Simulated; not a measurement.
# C₂H₉InO: a few steps of dynamics

What does C₂H₉InO do in its first 15 fs with a Nosé-Hoover thermostat, with the temperature set to 500 K?

The runs use an electronic-structure code, Gaussian basis; revPBE/def2-SVP with D3(BJ) dispersion.

### Step 1. The relaxed structure

The structure was relaxed beforehand with PBE0-D4 in a triple-zeta def2 set. In takes the def2 core potential; no spin-orbit term is included.

SMILES `C[O+](C)[InH3-]`, 13 atoms, charge 0, spin multiplicity 1.

Atoms are counted from 1 here; the program's logs count them from 0.

Bond lengths: C1–O2 1.416 Å, C1–H5 1.089 Å, C1–H6 1.095 Å, C1–H7 1.096 Å, O2–C3 1.416 Å, O2–In4 2.389 Å, C3–H8 1.095 Å, C3–H9 1.096 Å, C3–H10 1.089 Å, In4–H11 1.731 Å, In4–H12 1.731 Å, In4–H13 1.737 Å. Angles: O2–C1–H5 107.3°, O2–C1–H6 110.0°, O2–C1–H7 110.8°, H5–C1–H6 109.6°, H5–C1–H7 109.6°, H6–C1–H7 109.5°, C1–O2–C3 112.7°, C1–O2–In4 115.6°, C3–O2–In4 115.7°, O2–C3–H8 110.0°, O2–C3–H9 110.8°, O2–C3–H10 107.3°, H8–C3–H9 109.5°, H8–C3–H10 109.6°, H9–C3–H10 109.6°, O2–In4–H11 94.8°, O2–In4–H12 94.8°, O2–In4–H13 93.9° and more.

Coordinates:

```xyz
13
C2H9InO
C    -0.4405    1.2688   -0.6781
O    -0.3121    0.2331    0.2782
C     0.6831    0.5051    1.2475
In   -0.3259   -1.9902   -0.5970
H    -1.2372    0.9816   -1.3626
H    -0.7045    2.2072   -0.1802
H     0.4931    1.4009   -1.2361
H     0.4409    1.4283    1.7834
H     1.6678    0.6029    0.7771
H     0.6935   -0.3307    1.9453
H    -1.7905   -1.7839   -1.4965
H    -0.3389   -2.7572    0.9548
H     1.1918   -1.8008   -1.4208
```

### Step 2. Dynamics

Input file in.yaml:

```yaml
crystal:
  periodic: [false, false, false]
  atoms:
    - {symbol: C, position_ang: [-0.440499, 1.268820, -0.678071]}
    - {symbol: O, position_ang: [-0.312082, 0.233069, 0.278212]}
    - {symbol: C, position_ang: [0.683062, 0.505124, 1.247451]}
    - {symbol: In, position_ang: [-0.325946, -1.990224, -0.597050]}
    - {symbol: H, position_ang: [-1.237225, 0.981617, -1.362615]}
    - {symbol: H, position_ang: [-0.704502, 2.207229, -0.180197]}
    - {symbol: H, position_ang: [0.493085, 1.400920, -1.236107]}
    - {symbol: H, position_ang: [0.440939, 1.428320, 1.783438]}
    - {symbol: H, position_ang: [1.667760, 0.602932, 0.777069]}
    - {symbol: H, position_ang: [0.693489, -0.330730, 1.945348]}
    - {symbol: H, position_ang: [-1.790531, -1.783876, -1.496492]}
    - {symbol: H, position_ang: [-0.338884, -2.757180, 0.954830]}
    - {symbol: H, position_ang: [1.191835, -1.800821, -1.420815]}
basis:
  gaussian: {orbitals: def2-SVP}
magnetization: {spin_polarized: true, initial_magnetization: 0}
hamiltonian: {xc: {name: revPBE}, dispersion: d3bj}
md: {timestep: 0.5 fs, n_steps: 30, ensemble: nvt_nose_hoover, temperature: 500, initial_velocities: maxwell_boltzmann, seed: 446}
```

Run with:

```console
$ dft run in.yaml --threads 4 --pin off --events-out ev --progress --plain --max-ram 10444MiB
```

The program printed:

```text
Functional definition: revPBE
  name "revPBE"
  cite "Zhang & Yang, Phys. Rev. Lett. 80, 890 (1998) doi:10.1103/PhysRevLett.80.890"
  cite "Perdew, Burke & Ernzerhof, Phys. Rev. Lett. 77, 3865 (1996) doi:10.1103/PhysRevLett.77.3865"
  parameter kappa = 1.245
  parameter beta = 0.06672455060314922
  exchange = pbe_x(kappa = kappa, mu = beta*pi^2/3)
  correlation = pbe_c(beta = beta)
1297 factors; their error is unknown
mean field evaluation 1: about -9430.8173 eV, gradient 3.4e1 eV
mean field evaluation 2: about -9425.0227 eV, gradient 5.0e1 eV
mean field evaluation 4: about -9436.9630 eV, gradient 3.6e0 eV
mean field evaluation 8: about -9436.9992 eV, gradient 3.2e-2 eV
mean field evaluation 16: about -9436.9616 eV, gradient 5.2e-5 eV
mean field -9436.96163565 eV, -346.8019435077 hartree, gradient 5.2e-5 eV, S^2 0.000000; 0 other end points of the search recorded, 0 dependent functions left out
the calculation of the forces begins
reference -9436.96169792 eV, -346.8019457961 hartree; 25, 25 occupied and 88, 88 virtual orbitals, 1297 factors
md step     0: t =     0.00 fs  T =   500.0 K  F+E_penalty+E_count = -9437.55137946 eV  E_kin = 0.710930 eV  conserved = -9436.84044947 eV  (28 SCF iters)
these checks for a lower state are left out or cut short: starts, cluster_reference, orbital_swaps, neighbouring_geometries, increment
1297 factors; their error is unknown
mean field -9436.93664584 eV, -346.8010251494 hartree, gradient 1.6e-5 eV, S^2 0.000000; 0 other end points of the search recorded, 0 dependent functions left out
the calculation of the forces begins
reference -9436.93670818 eV, -346.8010274400 hartree; 25, 25 occupied and 88, 88 virtual orbitals, 1297 factors
md step     1: t =     0.50 fs  T =   482.5 K  F+E_penalty+E_count = -9437.52593761 eV  E_kin = 0.685978 eV  conserved = -9436.83995950 eV  (31 SCF iters)
these checks for a lower state are left out or cut short: starts, cluster_reference, orbital_swaps, neighbouring_geometries, increment
1297 factors; their error is unknown
mean field -9436.88752732 eV, -346.7992200770 hartree, gradient 1.5e-5 eV, S^2 0.000000; 0 other end points of the search recorded, 0 dependent functions left out
the calculation of the forces begins
reference -9436.88758973 eV, -346.7992223704 hartree; 25, 25 occupied and 88, 88 virtual orbitals, 1297 factors
md step     2: t =     1.00 fs  T =   448.2 K  F+E_penalty+E_count = -9437.47617247 eV  E_kin = 0.637341 eV  conserved = -9436.83883295 eV  (31 SCF iters)
[... from here on, the SCF cycles and remarks between the steps are left out ...]
md step     3: t =     1.50 fs  T =   409.3 K  F+E_penalty+E_count = -9437.41957389 eV  E_kin = 0.582024 eV  conserved = -9436.83755569 eV  (30 SCF iters)
md step     4: t =     2.00 fs  T =   379.0 K  F+E_penalty+E_count = -9437.37559282 eV  E_kin = 0.538818 eV  conserved = -9436.83679003 eV  (31 SCF iters)
md step     5: t =     2.50 fs  T =   365.0 K  F+E_penalty+E_count = -9437.35588228 eV  E_kin = 0.519005 eV  conserved = -9436.83690746 eV  (31 SCF iters)
md step     6: t =     3.00 fs  T =   366.5 K  F+E_penalty+E_count = -9437.35883629 eV  E_kin = 0.521177 eV  conserved = -9436.83771084 eV  (30 SCF iters)
md step     7: t =     3.50 fs  T =   375.4 K  F+E_penalty+E_count = -9437.37232796 eV  E_kin = 0.533767 eV  conserved = -9436.83864192 eV  (31 SCF iters)
md step     8: t =     4.00 fs  T =   381.7 K  F+E_penalty+E_count = -9437.38180247 eV  E_kin = 0.542689 eV  conserved = -9436.83923051 eV  (31 SCF iters)
md step     9: t =     4.50 fs  T =   378.6 K  F+E_penalty+E_count = -9437.37742560 eV  E_kin = 0.538253 eV  conserved = -9436.83933263 eV  (31 SCF iters)
md step    10: t =     5.00 fs  T =   364.2 K  F+E_penalty+E_count = -9437.35663354 eV  E_kin = 0.517776 eV  conserved = -9436.83906549 eV  (31 SCF iters)
md step    11: t =     5.50 fs  T =   340.7 K  F+E_penalty+E_count = -9437.32272609 eV  E_kin = 0.484359 eV  conserved = -9436.83862766 eV  (31 SCF iters)
md step    12: t =     6.00 fs  T =   312.4 K  F+E_penalty+E_count = -9437.28202117 eV  E_kin = 0.444167 eV  conserved = -9436.83817160 eV  (31 SCF iters)
md step    13: t =     6.50 fs  T =   284.2 K  F+E_penalty+E_count = -9437.24151518 eV  E_kin = 0.404126 eV  conserved = -9436.83776548 eV  (31 SCF iters)
md step    14: t =     7.00 fs  T =   260.7 K  F+E_penalty+E_count = -9437.20770374 eV  E_kin = 0.370724 eV  conserved = -9436.83741863 eV  (31 SCF iters)
md step    15: t =     7.50 fs  T =   245.9 K  F+E_penalty+E_count = -9437.18626060 eV  E_kin = 0.349634 eV  conserved = -9436.83713211 eV  (31 SCF iters)
md step    16: t =     8.00 fs  T =   243.0 K  F+E_penalty+E_count = -9437.18185482 eV  E_kin = 0.345489 eV  conserved = -9436.83694538 eV  (31 SCF iters)
md step    17: t =     8.50 fs  T =   254.0 K  F+E_penalty+E_count = -9437.19742956 eV  E_kin = 0.361139 eV  conserved = -9436.83695309 eV  (30 SCF iters)
md step    18: t =     9.00 fs  T =   278.7 K  F+E_penalty+E_count = -9437.23274140 eV  E_kin = 0.396236 eV  conserved = -9436.83726737 eV  (30 SCF iters)
md step    19: t =     9.50 fs  T =   313.5 K  F+E_penalty+E_count = -9437.28274831 eV  E_kin = 0.445694 eV  conserved = -9436.83793558 eV  (31 SCF iters)
md step    20: t =    10.00 fs  T =   351.1 K  F+E_penalty+E_count = -9437.33707992 eV  E_kin = 0.499249 eV  conserved = -9436.83885465 eV  (31 SCF iters)
md step    21: t =    10.50 fs  T =   382.1 K  F+E_penalty+E_count = -9437.38179744 eV  E_kin = 0.543238 eV  conserved = -9436.83974864 eV  (31 SCF iters)
md step    22: t =    11.00 fs  T =   397.3 K  F+E_penalty+E_count = -9437.40371274 eV  E_kin = 0.564844 eV  conserved = -9436.84024072 eV  (31 SCF iters)
md step    23: t =    11.50 fs  T =   392.2 K  F+E_penalty+E_count = -9437.39608934 eV  E_kin = 0.557634 eV  conserved = -9436.84001837 eV  (31 SCF iters)
md step    24: t =    12.00 fs  T =   369.8 K  F+E_penalty+E_count = -9437.36316255 eV  E_kin = 0.525866 eV  conserved = -9436.83904903 eV  (31 SCF iters)
md step    25: t =    12.50 fs  T =   340.8 K  F+E_penalty+E_count = -9437.32029178 eV  E_kin = 0.484505 eV  conserved = -9436.83772356 eV  (31 SCF iters)
md step    26: t =    13.00 fs  T =   318.8 K  F+E_penalty+E_count = -9437.28784171 eV  E_kin = 0.453222 eV  conserved = -9436.83673461 eV  (30 SCF iters)
md step    27: t =    13.50 fs  T =   314.0 K  F+E_penalty+E_count = -9437.28085686 eV  E_kin = 0.446517 eV  conserved = -9436.83663465 eV  (30 SCF iters)
md step    28: t =    14.00 fs  T =   327.8 K  F+E_penalty+E_count = -9437.30096458 eV  E_kin = 0.466036 eV  conserved = -9436.83741368 eV  (31 SCF iters)
md step    29: t =    14.50 fs  T =   352.1 K  F+E_penalty+E_count = -9437.33643517 eV  E_kin = 0.500588 eV  conserved = -9436.83854227 eV  (31 SCF iters)
these checks for a lower state are left out or cut short: starts, cluster_reference, orbital_swaps, neighbouring_geometries, increment
1297 factors; their error is unknown
mean field -9436.79269708 eV, -346.7957351299 hartree, gradient 1.6e-5 eV, S^2 0.000000; 0 other end points of the search recorded, 0 dependent functions left out
the calculation of the forces begins
reference -9436.79276063 eV, -346.7957374653 hartree; 25, 25 occupied and 88, 88 virtual orbitals, 1297 factors
1297 factors; their error is unknown
mean field evaluation 256: about -9436.7926 eV, gradient 1.3e-1 eV
mean field -9436.79269708 eV, -346.7957351299 hartree, gradient 1.6e-5 eV, S^2 0.000000; 1 other end points of the search recorded, 0 dependent functions left out
the calculation of the forces begins
reference -9436.79276063 eV, -346.7957374653 hartree; 25, 25 occupied and 88, 88 virtual orbitals, 1297 factors
md step    30: t =    15.00 fs  T =   375.1 K  F+E_penalty+E_count = -9437.36982500 eV  E_kin = 0.533330 eV  conserved = -9436.83942324 eV  (30 SCF iters)
Total energy: -9437.36988855 eV, -346.8169465253 hartree
Atom 0 at    -0.451703     1.363356    -0.719426 Å, force    -1.076199    -1.618377     0.319839 eV/Å
Atom 1 at    -0.426504     0.272289     0.292377 Å, force     1.112944     1.355787     0.035480 eV/Å
Atom 2 at     0.727004     0.412646     1.230367 Å, force     0.053099    -0.833265    -1.197190 eV/Å
Atom 3 at    -0.316213    -1.993189    -0.590509 Å, force     0.061010    -0.243199    -0.060335 eV/Å
Atom 4 at    -1.453491     1.292955    -1.219330 Å, force     0.542279    -0.170204     0.065717 eV/Å
Atom 5 at    -0.391213     2.356099    -0.295875 Å, force     0.140037     0.737369     0.858172 eV/Å
Atom 6 at     0.369124     1.241489    -1.430167 Å, force     0.365192    -0.180117    -0.454472 eV/Å
Atom 7 at     0.594454     1.311682     1.861489 Å, force    -0.083976     0.024499     0.084059 eV/Å
Atom 8 at     1.718129     0.500809     0.632157 Å, force    -1.139843    -0.209419     0.751677 eV/Å
Atom 9 at     0.700574    -0.547200     1.838437 Å, force     0.188892     0.902737    -0.378771 eV/Å
Atom 10 at    -1.699258    -1.881486    -1.681795 Å, force     0.113630     0.041064     0.075938 eV/Å
Atom 11 at    -0.462716    -2.798650     0.987736 Å, force    -0.028731     0.130211    -0.138491 eV/Å
Atom 12 at     1.357764    -1.836558    -1.201727 Å, force    -0.248335     0.062915     0.038377 eV/Å
Dipole moment:     0.186509     0.824089     0.162620 e Å
```

It took 47 s on 4 threads of Intel Xeon Platinum 8488C, shared host.

### Step 3. Frames and traces

Every 2 steps, with energies from the start:

```csv
time (fs),T (K),potential (meV),conserved (meV),C1–H6 (Å)
0.0,500,0.0,0.00,1.095
1.0,448,75.2,1.62,1.054
2.0,379,175.8,3.66,1.036
3.0,367,192.5,2.74,1.050
4.0,382,169.6,1.22,1.088
5.0,364,194.7,1.38,1.136
6.0,312,269.4,2.28,1.177
7.0,261,343.7,3.03,1.201
8.0,243,369.5,3.50,1.204
9.0,279,318.6,3.18,1.185
10.0,351,214.3,1.59,1.147
11.0,397,147.7,0.21,1.100
12.0,370,188.2,1.40,1.057
13.0,319,263.5,3.71,1.035
14.0,328,250.4,3.03,1.045
15.0,375,181.6,1.03,1.081
```

Positions (Å) and forces (eV/Å) at 15.0 fs:

```xyz
13

C    -0.452    1.363   -0.719   -1.076   -1.618    0.320
O    -0.427    0.272    0.292    1.113    1.356    0.035
C     0.727    0.413    1.230    0.053   -0.833   -1.197
In   -0.316   -1.993   -0.591    0.061   -0.243   -0.060
H    -1.453    1.293   -1.219    0.542   -0.170    0.066
H    -0.391    2.356   -0.296    0.140    0.737    0.858
H     0.369    1.241   -1.430    0.365   -0.180   -0.454
H     0.594    1.312    1.861   -0.084    0.024    0.084
H     1.718    0.501    0.632   -1.140   -0.209    0.752
H     0.701   -0.547    1.838    0.189    0.903   -0.379
H    -1.699   -1.881   -1.682    0.114    0.041    0.076
H    -0.463   -2.799    0.988   -0.029    0.130   -0.138
H     1.358   -1.837   -1.202   -0.248    0.063    0.038
```

### Step 4. Results

| quantity | value |
| --- | --- |
| length | 30 steps of 0.5 fs |
| temperature, first and last frame | 500, 375 K |
| temperature, second half | mean 328 K, from 243 to 397 K |
| swing of the potential | 370 meV |
| largest change of the conserved energy | 3.81 meV |
| range of C1–H6 | 1.035 to 1.206 Å |

What this shows: From 500 K at the start the temperature swings between 243 and 500 K: with 13 atoms it has no steady value yet; energy flows between kinetic and potential parts, and any thermostat adds or takes heat. The conserved energy moves by 3.81 meV, 1.0 % of the potential's swing, so the step is short enough for this stretch. C1–H6 swings most, by 0.17 Å; no bond breaks. A run of 15 fs gives no averages.
